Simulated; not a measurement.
# C5F3O5PW: a spread of methods and bases, part 2 of 2

Gaussian basis; the settings change from run to run. The steps go on from the part before.

## (9) B97/def2-mTZVPP

Options: high accuracy.

in.yaml

```yaml
crystal:
  periodic: [false, false, false]
  atoms:
    - {symbol: O, position_ang: [2.789045, -1.160541, 1.151335]}
    - {symbol: C, position_ang: [1.888134, -0.621712, 0.713093]}
    - {symbol: W, position_ang: [0.256140, 0.349448, -0.079631]}
    - {symbol: C, position_ang: [-1.374949, 1.318790, -0.871275]}
    - {symbol: O, position_ang: [-2.277798, 1.855425, -1.309691]}
    - {symbol: C, position_ang: [1.414533, 1.998744, -0.436643]}
    - {symbol: O, position_ang: [2.057288, 2.916331, -0.634700]}
    - {symbol: C, position_ang: [-0.214837, 1.079065, 1.784003]}
    - {symbol: O, position_ang: [-0.475178, 1.482610, 2.815801]}
    - {symbol: C, position_ang: [0.727422, -0.382073, -1.944361]}
    - {symbol: O, position_ang: [0.987371, -0.788539, -2.974567]}
    - {symbol: P, position_ang: [-1.111092, -1.556708, 0.343209]}
    - {symbol: F, position_ang: [-0.592084, -2.686420, 1.282608]}
    - {symbol: F, position_ang: [-1.567793, -2.455734, -0.844765]}
    - {symbol: F, position_ang: [-2.506182, -1.348659, 1.005585]}
basis:
  gaussian: {orbitals: def2-mTZVPP}
hamiltonian: {xc: {name: B97}}
accuracy: high
output: {forces: true}
```

Run with:

```console
> dft run in.yaml --threads 4 --pin off --events-out ev --progress --plain --max-ram 46080MiB --backend cuda --devices 0, --max-vram 37GiB
```

Log:

```text
Functional definition: B97
  name "B97"
  cite "Becke, J. Chem. Phys. 107, 8554 (1997) doi:10.1063/1.475007"
  parameter cx = 0.1943
  parameter cx0 = 0.8094
  parameter cx1 = 0.5073
  parameter cx2 = 0.7481
  parameter css0 = 0.1737
  parameter css1 = 2.3487
  parameter css2 = -2.4868
  parameter cos0 = 0.9454
  parameter cos1 = 0.7471
  parameter cos2 = -4.5961
  exchange = spin_sum(e_x_unif_s*poly(b97_u_x, cx0, cx1, cx2)) + cx*exact_x
  correlation = spin_sum(e_c_pw_same_spin*poly(b97_u_same, css0, css1, css2))
      + integral(e_c_pw_opposite_spin*poly(b97_u_opposite, cos0, cos1, cos2))
6789 factors; integrals over basis functions are off by at most 5.1e-7 eV
mean field evaluation 1: about -34679.1695 eV, gradient 8.8e1 eV
mean field evaluation 2: about -34650.3036 eV, gradient 1.6e2 eV
mean field evaluation 4: about -34690.1741 eV, gradient 2.1e1 eV
mean field evaluation 8: about -34691.0373 eV, gradient 3.3e-1 eV
mean field evaluation 16: about -34691.5837 eV, gradient 7.1e-3 eV
mean field -34691.58371294 eV, -1274.8921866507 hartree, gradient 3.6e-8 eV, S^2 0.000000; 0 other end points of the search recorded, 0 dependent functions left out
the calculation of the forces begins
reference -34691.58371576 eV, -1274.8921867540 hartree; 63, 63 occupied and 287, 287 virtual orbitals, 6789 factors
Total energy: -34691.58371576 eV, -1274.8921867540 hartree
Atom 0 at     2.789045    -1.160541     1.151335 Å, force     0.711675    -0.422107     0.344897 eV/Å
Atom 1 at     1.888134    -0.621712     0.713093 Å, force    -0.443415     0.284267    -0.220698 eV/Å
Atom 2 at     0.256140     0.349448    -0.079631 Å, force     0.080074     0.085433    -0.025873 eV/Å
Atom 3 at    -1.374949     1.318790    -0.871275 Å, force     0.452938    -0.257226     0.213975 eV/Å
Atom 4 at    -2.277798     1.855425    -1.309691 Å, force    -0.707584     0.425609    -0.344995 eV/Å
Atom 5 at     1.414533     1.998744    -0.436643 Å, force    -0.325960    -0.467660     0.100408 eV/Å
Atom 6 at     2.057288     2.916331    -0.634700 Å, force     0.503129     0.719351    -0.154946 eV/Å
Atom 7 at    -0.214837     1.079065     1.784003 Å, force     0.135872    -0.191197    -0.512323 eV/Å
Atom 8 at    -0.475178     1.482610     2.815801 Å, force    -0.202942     0.321113     0.810266 eV/Å
Atom 9 at     0.727422    -0.382073    -1.944361 Å, force    -0.123177     0.217770     0.512812 eV/Å
Atom 10 at     0.987371    -0.788539    -2.974567 Å, force     0.206280    -0.317549    -0.812475 eV/Å
Atom 11 at    -1.111092    -1.556708     0.343209 Å, force     0.581928     0.788728    -0.180874 eV/Å
Atom 12 at    -0.592084    -2.686420     1.282608 Å, force     0.323983    -0.729618     0.603359 eV/Å
Atom 13 at    -1.567793    -2.455734    -0.844765 Å, force    -0.299725    -0.581533    -0.756434 eV/Å
Atom 14 at    -2.506182    -1.348659     1.005585 Å, force    -0.893076     0.124622     0.422902 eV/Å
Dipole moment:    -0.000296    -0.023870    -0.000979 e Å
```

Wall time 19 s (1 × H100 (card shared with other runs) with 4 threads of AMD EPYC 7R13, shared host); peak host memory 2.1 GiB.

Largest force 1.001 eV/Å, dipole 0.11 D.

## (10) B2PLYP/def2-SVPD

in.yaml, as its differences from that of step 9:

```diff
@@ -19,5 +19,3 @@
 basis:
-  gaussian: {orbitals: def2-mTZVPP}
-hamiltonian: {xc: {name: B97}}
-accuracy: high
-output: {forces: true}
+  gaussian: {orbitals: def2-SVPD}
+hamiltonian: {xc: {name: B2PLYP}}
```

Launched as before.

Log:

```text
Functional definition: B2PLYP
  name "B2PLYP"
  cite "Grimme, J. Chem. Phys. 124, 034108 (2006) doi:10.1063/1.2148954"
  cite "Becke, Phys. Rev. A 38, 3098 (1988) doi:10.1103/PhysRevA.38.3098"
  cite "Lee, Yang & Parr, Phys. Rev. B 37, 785 (1988) doi:10.1103/PhysRevB.37.785"
  parameter a = 0.53
  parameter c = 0.27
  exchange = (1 - a)*b88_x + a*exact_x
  correlation = (1 - c)*lyp_c + c*(mp2_os + mp2_ss)
3323 factors; integrals over basis functions are off by at most 8.5e-4 eV
mean field evaluation 1: about -34608.2505 eV, gradient 8.2e1 eV
mean field evaluation 2: about -34609.3724 eV, gradient 8.2e1 eV
mean field evaluation 4: about -34619.1932 eV, gradient 2.6e1 eV
mean field evaluation 8: about -34620.6264 eV, gradient 7.6e-1 eV
mean field evaluation 16: about -34620.6592 eV, gradient 7.7e-4 eV
mean field -34620.65917523 eV, -1272.2857579642 hartree, gradient 5.5e-6 eV, S^2 0.000000; 0 other end points of the search recorded, 0 dependent functions left out
18 core orbitals not correlated: weight in the atoms' cores, before any rotation towards them, 1.000 or more for the frozen orbitals, at most 0.000 for the correlated occupied ones
reference -34620.65945045 eV, -1272.2857680784 hartree; 45, 45 occupied and 280, 280 virtual orbitals, 3323 factors
second order -92.37256772 eV of doubles, -0.00000000 eV of singles
Total energy: -34645.60004374 eV, -1273.2023179763 hartree
```

It took 5.5 s on 1 × H100 (card shared with other runs) with 4 threads of AMD EPYC 7R13, shared host; peak host memory 2.1 GiB.

## (11) The runs in one table

| level | charge | multiplicity | geometry | functions | energy (eV) | time |
| --- | --- | --- | --- | --- | --- | --- |
| BLYP/def2-SVPD | 0 | 1 | relaxed | 343 | -34670.044 | 2.5 s |
| RPBE/def2-SVP | 0 | 1 | relaxed | 232 | -34670.424 | 4.6 s |
| PBE-QIDH/def2-TZVP | 0 | 1 | shaken | 480 | -34699.910 | 10 s |
| B3LYP5/def2-mTZVPP | 0 | 1 | relaxed | 350 | -34688.433 | 2.6 s |
| PBE0/def2-TZVPD | 0 | 1 | relaxed | 591 | -34674.859 | 6.5 s |
| SPW92/def2-TZVPD | 0 | 1 | relaxed | 591 | -34531.471 | 4 s |
| HSE06/def2-TZVPP | 0 | 1 | relaxed | 501 | -34673.034 | 6.5 s |
| B97/def2-mTZVPP | 0 | 1 | relaxed | 350 | -34691.584 | 19 s |
| B2PLYP/def2-SVPD | 0 | 1 | relaxed | 343 | -34645.600 | 5.5 s |

## (12) Outcome

This closing draws on all 2 parts.

```
                                         quantity                  value
                                             runs                      9
                                         quickest  BLYP/def2-SVPD, 2.5 s
                                          slowest  B97/def2-mTZVPP, 19 s
spread of total energies, same state and geometry               160.1 eV
                  dipole, same state and geometry         0.07 to 0.11 D
```

What this shows: B97/def2-mTZVPP took 7 times as long as BLYP/def2-SVPD. The jobs differ in tasks and options as well as level. The totals spread over 160 eV; they can't be compared across methods or bases. Some of these runs are scalar-relativistic and others not, which shifts the totals of all-electron atoms past neon by eV; core potentials, where a basis has them, take the core out of the total altogether. At the PBE0-D4/def2-TZVP geometry and in the same state, runs without warnings or point charges leave forces up to 1.00 eV/Å (B97/def2-mTZVPP), against 10.1 eV/Å where the atoms were moved.
